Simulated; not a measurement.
# Sn: how settings move the results

This session on Sn sets out to see how the k-point mesh on the displaced cell moves the results.

Program: an electronic-structure code. Level of theory: DFT r2SCAN, scalar-relativistic, plane waves, PAW. These are calculated values, not measurements.

### 1 The system as given

Symmetry: I4/mmm, No. 139, tetragonal system. The conventional cell has a = 3.182 Å, b = 3.182 Å, c = 5.831 Å, α = 90.00°, β = 90.00°, γ = 90.00°. Sn (site symmetry 4/mmm) is surrounded by 4 Sn at 3.18 Å.

Structure file:

```xyz
1
Lattice="-1.5908 1.5908 2.9156 1.5908 -1.5908 2.9156 1.5908 1.5908 -2.9156" Properties=species:S:1:pos:R:3 pbc="T T T"
Sn    0.0000    0.0000    0.0000
```

The structure comes from the Crystallography Open Database; it is used as listed.

### 2 The base input

File input.yaml:

```yaml
crystal:
  lattice:
    - [-1.59075, 1.59075, 2.91565]
    - [1.59075, -1.59075, 2.91565]
    - [1.59075, 1.59075, -2.91565]
  atoms:
    - { symbol: Sn, position: [0.0, 0.0, 0.0] }
basis:
  ecutwfc: 500
kpoints:
  mp_grid: { grid: [18, 18, 18] }
hamiltonian:
  xc: r2scan
scf:
  occupations: { method: gaussian, width: 0.1 }
output:
  forces: true
  stress: true
  eigenvalues: true
  populations: true
```



### 3 K-point mesh on the displaced cell set to 1×1×1

File input.yaml:

```yaml
crystal:
  lattice:
    - [-1.6699823017, 1.6012490569, 2.9485459965]
    - [1.5929958988, -1.6401902459, 2.9277889015]
    - [1.6406000725, 1.6108080167, -2.9697919267]
  atoms:
    - { symbol: Sn, position: [0.0135029841, 0.0064505195, 0.0307360422] }
basis:
  ecutwfc: 500
kpoints:
  mp_grid: { grid: [1, 1, 1] }
hamiltonian:
  xc: r2scan
scf:
  occupations: { method: gaussian, width: 0.1 }
output:
  forces: true
  stress: true
  eigenvalues: true
```

On the command line:

```sh
$ dft run input.yaml --threads 1 --pin off --max-ram 2560MiB --backend cpu --events-out ev --progress --plain --runs-dir out
```

Log:

```text
Warning: RAYON_NUM_THREADS=1 ignored (pool sized by the plan → 1); use --threads N
Engine: dft, x86_64-unknown-linux-gnu
Pseudopotentials: kind: paw
Pseudopotential: Sn, paw, valence charge 14, recommended cutoff 500 eV (meta_gga), Sn.paw
Functional definition: r2SCAN
  parameter k0 = 0.174
  parameter k1 = 0.065
  parameter a1 = 4.9479
  exchange = r2scan_x(k0 = k0, k1 = k1, a1 = a1)
  correlation = r2scan_c
Crystal: 1 atoms, lattice volume = 30.508 Å³
Basis set: ecut = 500 eV, 771 PW (Γ), exchange–correlation on 120×120×120 points (64 copies of the dense FFT grid, shifted against one another)
Bands: 11, of which v1, the nominal top of the filled ones, is band 7 counted from 1 (6 counted from 0)
Symmetry: 2 space group operations
Space group: P-1 (ITA 2), of the structure as read, at distance tolerance 3.1e-5 Å
k-points: 1
Non-local potential: Sn, projectors of the file, l = 0: 2, l = 1: 2, l = 2: 2, l = 3: 2
PAW form: soft (Blöchl's): semilocal exchange-correlation on the pseudo side does not see the compensation charge
PAW frozen core: Sn, regenerated for the run's functional (the file was generated under x = pbe(κ = 0.804, μ = 0.2195149727645171), c = pbe(β = 0.06672455060314922))
PAW one-centre angular grid: Sn, 590 points (default); XC on 249 of its mesh's 2787 points in the sphere
Initial density: superposition of atomic densities (neutral atoms: chi_scale 0, normalization atom), corrected by the library's trained network
Initial wavefunctions: pseudopotential atomic-orbital guess
Functional: x = r2scan, c = r2scan; τ floored in thin density (d = 2e-4 eV/Å³)
SCF iter   1: F=—  HF=-6030.358047 eV  |F-HF|=—  |Δ(HF+E_count)|=         —  Δρ=7.15e-2  dr2=1.59e0  dr2_τ=3.66e-2  ethr=1.77e-3  ⟨swp⟩=5.0  Hψ=63  notcnv=0
preconditioner: auto → none  [insulator: Δε(μ)=1.392 eV  Ē_g=3.372 eV  σ=0.100 eV  W_gap=1.00  n_scr=10 (ndim 8)  ℏωp=9.5 eV  f_vac=0.000  D(μ)=0.00/eV (n_scr^D=0)  ε∞_Penn≈8.9]
SCF iter   2: F=—  HF=-6030.719217 eV  |F-HF|=—  |Δ(HF+E_count)|=   3.61e-1  Δρ=2.96e-2  dr2=2.30e-1  dr2_τ=4.52e-3  ethr=1.77e-3  ⟨swp⟩=3.0  Hψ=27  notcnv=0
SCF iter   3: F=—  HF=-6030.815541 eV  |F-HF|=—  |Δ(HF+E_count)|=   9.63e-2  Δρ=5.59e-3  dr2=5.37e-3  dr2_τ=2.90e-4  ethr=1.64e-3  ⟨swp⟩=5.0  Hψ=20  notcnv=0
SCF iter   4: F=—  HF=-6030.823343 eV  |F-HF|=—  |Δ(HF+E_count)|=   7.80e-3  Δρ=2.11e-3  dr2=8.70e-4  dr2_τ=2.14e-5  ethr=3.84e-5  ⟨swp⟩=2.0  Hψ=20  notcnv=0
SCF iter   5: F=—  HF=-6030.824549 eV  |F-HF|=—  |Δ(HF+E_count)|=   1.21e-3  Δρ=2.00e-4  dr2=1.12e-5  dr2_τ=9.55e-7  ethr=6.21e-6  ⟨swp⟩=3.0  Hψ=18  notcnv=0
SCF iter   6: F=—  HF=-6030.824537 eV  |F-HF|=—  |Δ(HF+E_count)|=   1.22e-5  Δρ=5.26e-5  dr2=6.37e-7  dr2_τ=2.09e-8  ethr=7.98e-8  ⟨swp⟩=3.0  Hψ=18  notcnv=0
SCF iter   7: F=—  HF=-6030.824537 eV  |F-HF|=—  |Δ(HF+E_count)|=   3.04e-8  Δρ=2.32e-5  dr2=1.62e-7  dr2_τ=3.49e-9  ethr=7.14e-10  ⟨swp⟩=10.0  Hψ=64  notcnv=0
SCF iter   8: F=-6030.824537 eV  HF=-6030.824537 eV  |F-HF|=8.32e-10  |Δ(HF+E_count)|=   5.05e-8  Δρ=5.06e-6  dr2=7.59e-9  dr2_τ=8.70e-11  ethr=7.14e-10  ⟨swp⟩=5.0  Hψ=47  notcnv=0
SCF 1 converged in 8 iterations: F = -6030.824537 eV  dr2 = 7.59e-9
SCF converged after 8 iterations
Free energy (F): -6030.824537 eV
Harris-Foulkes:  -6030.824537 eV  (|F-HF|=8.32e-10)
Internal energy: -6030.824537 eV  (E = F + TS)
E sigma→0 (E₀):  -6030.824537 eV
Fermi energy:    15.722739 eV
--- Per-component energies (eV) ---
  E_band       = -96.944610
  E_kinetic    = 195.721478
  E_local      = -923.247483  (includes V_loc(G=0)·N_el)
  E_nonlocal   = -30.812914
  E_hartree    = 564.295182
  E_xc         = -374.058464
  E_vxc        = -103.536264  (∫ρ·V_xc dr)
  E_paw        = -4163.020874  (= ΣΔE_a)
  E_vpaw       = -369.989873  (= ΣTr[D̂ρ^β])
  E_aug_tail   = -0.000000  (compensation charges beyond the density's cutoff)
  E_vtau       = 6.329970  (kinetic-family band-sum trace: ∫τ·v_τ [+ j·A + Jᵃ·Aᵃ] dr)
  E_ewald      = -1300.436783
  E_core_change = 0.735320  (= ΣΔE_core)
  E_smearing   = -0.000000  (= −TS)
  E_closure    = -0.000000  (closes the sum)
  Σ components = -6030.824537   (vs F -6030.824537, Δ=0.00e0)
--- Forces (eV/Å), atoms counted from 1 ---
  atom   1  Sn     0.00000000     0.00000000     0.00000000
  max |Σ_I F_I| component: 0.00e0 eV/Å
--- Stress (GPa, compression-positive) ---
      -39.320488       0.957688       1.395618
        0.957688     -45.243576       1.006966
        1.395796       1.006994     185.229797
  P = ⅓ Tr σ = 33.5552 GPa (335.552 kbar)
--- Band table (eV) ---
  k-point 0: bands = ["-13.0874", "-12.8470", "-12.1676", "-12.1421", "-11.9810", "-1.2943", "15.0471", "16.3984", "16.6303", "20.0999", "21.3254"]
```

Wall time 5.8 s (1 thread of Intel Xeon at 2.50GHz (Skylake/Cascade Lake), shared host); peak memory 0.39 GiB.

This run gives -6030.8245 eV/atom at zero smearing, pressure 33.56 GPa and a gap of 1.35 eV on the mesh.

### 4 K-point mesh on the displaced cell set to 2×2×4

input.yaml: that of step 3 with these lines changed.

```diff
@@ -10,3 +10,3 @@
 kpoints:
-  mp_grid: { grid: [1, 1, 1] }
+  mp_grid: { grid: [2, 2, 4] }
 hamiltonian:
```

On the command line:

```sh
$ dft run input.yaml --threads 1 --pin off --max-ram 2560MiB --backend cpu --events-out ev --progress --plain --runs-dir out
```

Log:

```text
Warning: RAYON_NUM_THREADS=1 ignored (pool sized by the plan → 1); use --threads N
[... 9 set-up lines as earlier in the session ...]
Crystal: 1 atoms, lattice volume = 30.508 Å³
Basis set: ecut = 500 eV, 771 PW (Γ), exchange–correlation on 120×120×120 points (64 copies of the dense FFT grid, shifted against one another)
Bands: 11, of which v1, the nominal top of the filled ones, is band 7 counted from 1 (6 counted from 0)
[... 2 set-up lines as earlier in the session ...]
k-points: 12 of 16
[... 7 set-up lines as earlier in the session ...]
SCF iter   1: F=—  HF=-6038.158470 eV  |F-HF|=—  |Δ(HF+E_count)|=         —  Δρ=6.91e-3  dr2=1.30e-2  dr2_τ=2.78e-4  ethr=1.77e-3  ⟨swp⟩=5.3  Hψ=785  notcnv=0
preconditioner: auto → none  [insulator: Δε(μ)=0.370 eV  Ē_g=23.547 eV  σ=0.100 eV  W_gap=0.51  n_scr=10 (ndim 8)  ℏωp=25.2 eV  f_vac=0.000  D(μ)=4.79/eV (n_scr^D=68)  ε∞_Penn≈2.1]
SCF iter   2: F=—  HF=-6038.171335 eV  |F-HF|=—  |Δ(HF+E_count)|=   1.29e-2  Δρ=4.83e-3  dr2=8.41e-3  dr2_τ=3.90e-5  ethr=9.28e-5  ⟨swp⟩=2.0  Hψ=298  notcnv=0  defer=2
SCF iter   3: F=—  HF=-6038.179252 eV  |F-HF|=—  |Δ(HF+E_count)|=   7.92e-3  Δρ=2.10e-3  dr2=1.66e-3  dr2_τ=9.55e-6  ethr=6.01e-5  ⟨swp⟩=2.1  Hψ=201  notcnv=0  defer=2
SCF iter   4: F=—  HF=-6038.181247 eV  |F-HF|=—  |Δ(HF+E_count)|=   2.00e-3  Δρ=6.07e-4  dr2=8.28e-5  dr2_τ=1.01e-6  ethr=1.18e-5  ⟨swp⟩=2.0  Hψ=239  notcnv=0  defer=2
SCF iter   5: F=—  HF=-6038.181214 eV  |F-HF|=—  |Δ(HF+E_count)|=   3.30e-5  Δρ=2.80e-4  dr2=3.07e-5  dr2_τ=1.38e-7  ethr=5.92e-7  ⟨swp⟩=2.0  Hψ=215  notcnv=0  defer=2
SCF iter   6: F=—  HF=-6038.181230 eV  |F-HF|=—  |Δ(HF+E_count)|=   1.65e-5  Δρ=4.45e-5  dr2=7.40e-7  dr2_τ=1.06e-8  ethr=2.19e-7  ⟨swp⟩=2.0  Hψ=211  notcnv=0  defer=2
SCF iter   7: F=-6038.181231 eV  HF=-6038.181231 eV  |F-HF|=3.78e-8  |Δ(HF+E_count)|=   4.01e-7  Δρ=1.26e-5  dr2=6.18e-8  dr2_τ=3.41e-10  ethr=7.14e-10  ⟨swp⟩=4.6  Hψ=685  notcnv=0
SCF 1 converged in 7 iterations: F = -6038.181231 eV  dr2 = 6.18e-8
SCF converged after 7 iterations
Free energy (F): -6038.181231 eV
Harris-Foulkes:  -6038.181231 eV  (|F-HF|=3.78e-8)
Internal energy: -6038.165072 eV  (E = F + TS)
E sigma→0 (E₀):  -6038.173151 eV
Entropy (-TS):   -0.016159 eV (-16.159 meV/atom)
Fermi energy:    9.642329 eV
--- Per-component energies (eV) ---
  E_band       = -110.907715
  E_kinetic    = 185.025840
  E_local      = -912.300456  (includes V_loc(G=0)·N_el)
  E_nonlocal   = -33.302144
  E_hartree    = 553.808870
  E_xc         = -374.718692
  E_vxc        = -104.363411  (∫ρ·V_xc dr)
  E_paw        = -4156.977026  (= ΣΔE_a)
  E_vpaw       = -360.270808  (= ΣTr[D̂ρ^β])
  E_aug_tail   = -0.000000  (compensation charges beyond the density's cutoff)
  E_vtau       = 6.682858  (kinetic-family band-sum trace: ∫τ·v_τ [+ j·A + Jᵃ·Aᵃ] dr)
  E_ewald      = -1300.436783
  E_core_change = 0.735320  (= ΣΔE_core)
  E_smearing   = -0.016159  (= −TS)
  E_closure    = 0.000000  (closes the sum)
  Σ components = -6038.181231   (vs F -6038.181231, Δ=0.00e0)
--- Forces (eV/Å), atoms counted from 1 ---
  atom   1  Sn     0.00000000     0.00000000     0.00000000
  max |Σ_I F_I| component: 0.00e0 eV/Å
--- Stress (GPa, compression-positive) ---
        5.733240       6.382228      -2.647876
        6.382228       1.526460      -1.141308
       -2.647877      -1.141309     -12.085005
  P = ⅓ Tr σ = -1.6084 GPa (-16.084 kbar)
--- Band table (eV; the first three rows and the last of 12) ---
  k-point 0: bands = ["-13.1463", "-13.0684", "-13.0315", "-12.8946", "-12.8729", "-1.6478", "15.1130", "16.4936", "16.7149", "20.2581", "20.3092"]
  k-point 1: bands = ["-13.0574", "-13.0263", "-12.9847", "-12.9378", "-12.8889", "0.3296", "11.7233", "12.5655", "13.2503", "16.3572", "18.5383"]
  k-point 2: bands = ["-13.1102", "-13.0161", "-12.9923", "-12.8577", "-12.8009", "5.4232", "6.7329", "9.3811", "11.5805", "13.9497", "14.6854"]
  k-point 11: bands = ["-13.1707", "-13.0760", "-12.9706", "-12.8640", "-12.8331", "1.7824", "4.9548", "13.4768", "13.6871", "16.9209", "17.5707"]
```

Run time: 5.7 s. Hardware: 1 thread of Intel Xeon at 2.50GHz (Skylake/Cascade Lake), shared host; peak memory 0.39 GiB.

Result: -6038.1732 eV/atom at zero smearing, pressure -1.61 GPa and no gap on the mesh.

### 5 K-point mesh on the displaced cell: 4×4×4

input.yaml: that of step 4 with these lines changed.

```diff
@@ -10,3 +10,3 @@
 kpoints:
-  mp_grid: { grid: [2, 2, 4] }
+  mp_grid: { grid: [4, 4, 4] }
 hamiltonian:
```

On the command line:

```sh
$ dft run input.yaml --threads 1 --pin off --max-ram 2560MiB --backend cpu --events-out ev --progress --plain --runs-dir out
```

Log:

```text
Warning: RAYON_NUM_THREADS=1 ignored (pool sized by the plan → 1); use --threads N
[... 9 set-up lines as earlier in the session ...]
Crystal: 1 atoms, lattice volume = 30.508 Å³
Basis set: ecut = 500 eV, 771 PW (Γ), exchange–correlation on 120×120×120 points (64 copies of the dense FFT grid, shifted against one another)
Bands: 11, of which v1, the nominal top of the filled ones, is band 7 counted from 1 (6 counted from 0)
[... 2 set-up lines as earlier in the session ...]
k-points: 36 of 64
[... 7 set-up lines as earlier in the session ...]
SCF iter   1: F=—  HF=-6038.237271 eV  |F-HF|=—  |Δ(HF+E_count)|=         —  Δρ=5.92e-3  dr2=5.33e-3  dr2_τ=1.63e-4  ethr=1.77e-3  ⟨swp⟩=5.1  Hψ=2317  notcnv=0
preconditioner: auto → Kerker (q_TF=auto, 2.396 Å⁻¹)  [metal: Δε(μ)=0.026 eV  Ē_g=23.738 eV  σ=0.100 eV  W_gap=0.15  n_scr=10 (ndim 8)  ℏωp=25.2 eV  f_vac=0.000  D(μ)=1.26/eV (n_scr^D=12)]
SCF iter   2: F=—  HF=-6038.242844 eV  |F-HF|=—  |Δ(HF+E_count)|=   5.57e-3  Δρ=3.49e-3  dr2=2.19e-3  dr2_τ=3.55e-5  ethr=3.81e-5  ⟨swp⟩=2.0  Hψ=880  notcnv=0  defer=7
SCF iter   3: F=—  HF=-6038.243662 eV  |F-HF|=—  |Δ(HF+E_count)|=   8.18e-4  Δρ=5.54e-4  dr2=1.30e-4  dr2_τ=3.74e-6  ethr=1.56e-5  ⟨swp⟩=2.0  Hψ=453  notcnv=0  defer=7
SCF iter   4: F=—  HF=-6038.243760 eV  |F-HF|=—  |Δ(HF+E_count)|=   9.86e-5  Δρ=2.93e-4  dr2=3.57e-5  dr2_τ=2.35e-7  ethr=9.30e-7  ⟨swp⟩=2.8  Hψ=602  notcnv=0  defer=7
SCF iter   5: F=—  HF=-6038.243792 eV  |F-HF|=—  |Δ(HF+E_count)|=   3.22e-5  Δρ=6.52e-5  dr2=1.89e-6  dr2_τ=4.02e-8  ethr=2.55e-7  ⟨swp⟩=2.0  Hψ=468  notcnv=0  defer=7
SCF iter   6: F=—  HF=-6038.243796 eV  |F-HF|=—  |Δ(HF+E_count)|=   3.25e-6  Δρ=2.02e-5  dr2=1.47e-7  dr2_τ=8.58e-10  ethr=1.35e-8  ⟨swp⟩=2.8  Hψ=628  notcnv=0  defer=7
SCF iter   7: F=-6038.243796 eV  HF=-6038.243796 eV  |F-HF|=1.23e-8  |Δ(HF+E_count)|=   1.68e-7  Δρ=5.67e-6  dr2=1.40e-8  dr2_τ=1.76e-10  ethr=7.14e-10  ⟨swp⟩=6.1  Hψ=1737  notcnv=0
SCF 1 converged in 7 iterations: F = -6038.243796 eV  dr2 = 1.40e-8
SCF converged after 7 iterations
Free energy (F): -6038.243796 eV
Harris-Foulkes:  -6038.243796 eV  (|F-HF|=1.23e-8)
Internal energy: -6038.238055 eV  (E = F + TS)
E sigma→0 (E₀):  -6038.240926 eV
Entropy (-TS):   -0.005741 eV (-5.741 meV/atom)
Fermi energy:    9.475410 eV
--- Per-component energies (eV) ---
  E_band       = -112.362862
  E_kinetic    = 184.289732
  E_local      = -910.539960  (includes V_loc(G=0)·N_el)
  E_nonlocal   = -33.140677
  E_hartree    = 552.916803
  E_xc         = -373.969614
  E_vxc        = -103.525534  (∫ρ·V_xc dr)
  E_paw        = -4158.092877  (= ΣΔE_a)
  E_vpaw       = -361.976692  (= ΣTr[D̂ρ^β])
  E_aug_tail   = -0.000000  (compensation charges beyond the density's cutoff)
  E_vtau       = 6.696989  (kinetic-family band-sum trace: ∫τ·v_τ [+ j·A + Jᵃ·Aᵃ] dr)
  E_ewald      = -1300.436783
  E_core_change = 0.735320  (= ΣΔE_core)
  E_smearing   = -0.005741  (= −TS)
  E_closure    = 0.000000  (closes the sum)
  Σ components = -6038.243796   (vs F -6038.243796, Δ=0.00e0)
--- Forces (eV/Å), atoms counted from 1 ---
  atom   1  Sn     0.00000000     0.00000000     0.00000000
  max |Σ_I F_I| component: 0.00e0 eV/Å
--- Stress (GPa, compression-positive) ---
       -5.927407      -1.945936       0.709903
       -1.945936      -6.671429       0.492988
        0.709903       0.492988      -3.022926
  P = ⅓ Tr σ = -5.2073 GPa (-52.073 kbar)
--- Band table (eV; the first three rows and the last of 36) ---
  k-point 0: bands = ["-13.2558", "-13.1672", "-13.0868", "-13.0855", "-13.0142", "-1.7169", "15.0896", "16.4705", "16.6853", "20.2531", "20.3095"]
  k-point 1: bands = ["-13.1360", "-13.1065", "-13.0895", "-13.0860", "-13.0725", "0.2716", "11.7135", "12.4933", "13.1513", "16.4071", "18.5642"]
  k-point 2: bands = ["-13.1829", "-13.1714", "-13.0717", "-13.0305", "-12.9160", "5.4787", "6.5737", "9.3787", "11.4412", "13.8952", "14.7420"]
  k-point 35: bands = ["-13.2797", "-13.1780", "-13.0295", "-13.0230", "-12.9990", "1.7300", "4.8917", "13.4150", "13.6504", "16.8757", "17.6053"]
```

Wall time 8.2 s (1 thread of Intel Xeon at 2.50GHz (Skylake/Cascade Lake), shared host); peak memory 0.41 GiB.

Read-out: -6038.2409 eV/atom at zero smearing, pressure -5.21 GPa and no gap on the mesh.

### 6 K-point mesh on the displaced cell set to 4×4×6

input.yaml: that of step 5 with these lines changed.

```diff
@@ -10,3 +10,3 @@
 kpoints:
-  mp_grid: { grid: [4, 4, 4] }
+  mp_grid: { grid: [4, 4, 6] }
 hamiltonian:
```

On the command line:

```sh
$ dft run input.yaml --threads 1 --pin off --max-ram 2560MiB --backend cpu --events-out ev --progress --plain --runs-dir out
```

Log:

```text
[... 31 lines left out ...]
SCF 1 converged in 6 iterations: F = -6038.404900 eV  dr2 = 1.38e-10
SCF converged after 6 iterations
Free energy (F): -6038.404900 eV
Harris-Foulkes:  -6038.404900 eV  (|F-HF|=3.64e-10)
Internal energy: -6038.402307 eV  (E = F + TS)
E sigma→0 (E₀):  -6038.403603 eV
Entropy (-TS):   -0.002592 eV (-2.592 meV/atom)
Fermi energy:    9.060770 eV
--- Per-component energies (eV) ---
  E_band       = -112.289210
  E_kinetic    = 184.194638
  E_local      = -910.767106  (includes V_loc(G=0)·N_el)
  E_nonlocal   = -33.205553
  E_hartree    = 552.981506
  E_xc         = -374.142110
  E_vxc        = -103.730515  (∫ρ·V_xc dr)
  E_paw        = -4157.762219  (= ΣΔE_a)
  E_vpaw       = -361.449943  (= ΣTr[D̂ρ^β])
  E_aug_tail   = -0.000000  (compensation charges beyond the density's cutoff)
  E_vtau       = 6.706469  (kinetic-family band-sum trace: ∫τ·v_τ [+ j·A + Jᵃ·Aᵃ] dr)
  E_ewald      = -1300.436783
  E_core_change = 0.735320  (= ΣΔE_core)
  E_smearing   = -0.002592  (= −TS)
  E_closure    = 0.000000  (closes the sum)
  Σ components = -6038.404900   (vs F -6038.404900, Δ=0.00e0)
--- Forces (eV/Å), atoms counted from 1 ---
  atom   1  Sn     0.00000000     0.00000000     0.00000000
  max |Σ_I F_I| component: 0.00e0 eV/Å
--- Stress (GPa, compression-positive) ---
       -5.322352       0.765822      -2.050006
        0.765822      -4.417120      -2.596620
       -2.050006      -2.596620      -5.623141
  P = ⅓ Tr σ = -5.1209 GPa (-51.209 kbar)
--- Band table (eV; the first three rows and the last of 52) ---
  k-point 0: bands = ["-13.2161", "-13.1643", "-13.0817", "-13.0697", "-12.9728", "-1.7109", "15.0685", "16.4883", "16.7074", "20.2765", "20.3391"]
  k-point 1: bands = ["-13.1356", "-13.1306", "-13.1051", "-13.0672", "-13.0065", "-0.8251", "13.4183", "14.0192", "14.2865", "17.7168", "19.8276"]
  k-point 2: bands = ["-13.1530", "-13.0910", "-13.0611", "-13.0570", "-12.9658", "1.8083", "10.4689", "10.6914", "12.2268", "15.4703", "15.8830"]
  k-point 51: bands = ["-13.2404", "-13.1744", "-13.0242", "-13.0049", "-12.9605", "1.7339", "4.8944", "13.4283", "13.6573", "16.9068", "17.5746"]
```

It took 9.4 s on 1 thread of Intel Xeon at 2.50GHz (Skylake/Cascade Lake), shared host; peak memory 0.42 GiB.

This run gives -6038.4036 eV/atom at zero smearing, pressure -5.12 GPa and no gap on the mesh.

(Continued in part 2 of 2.)
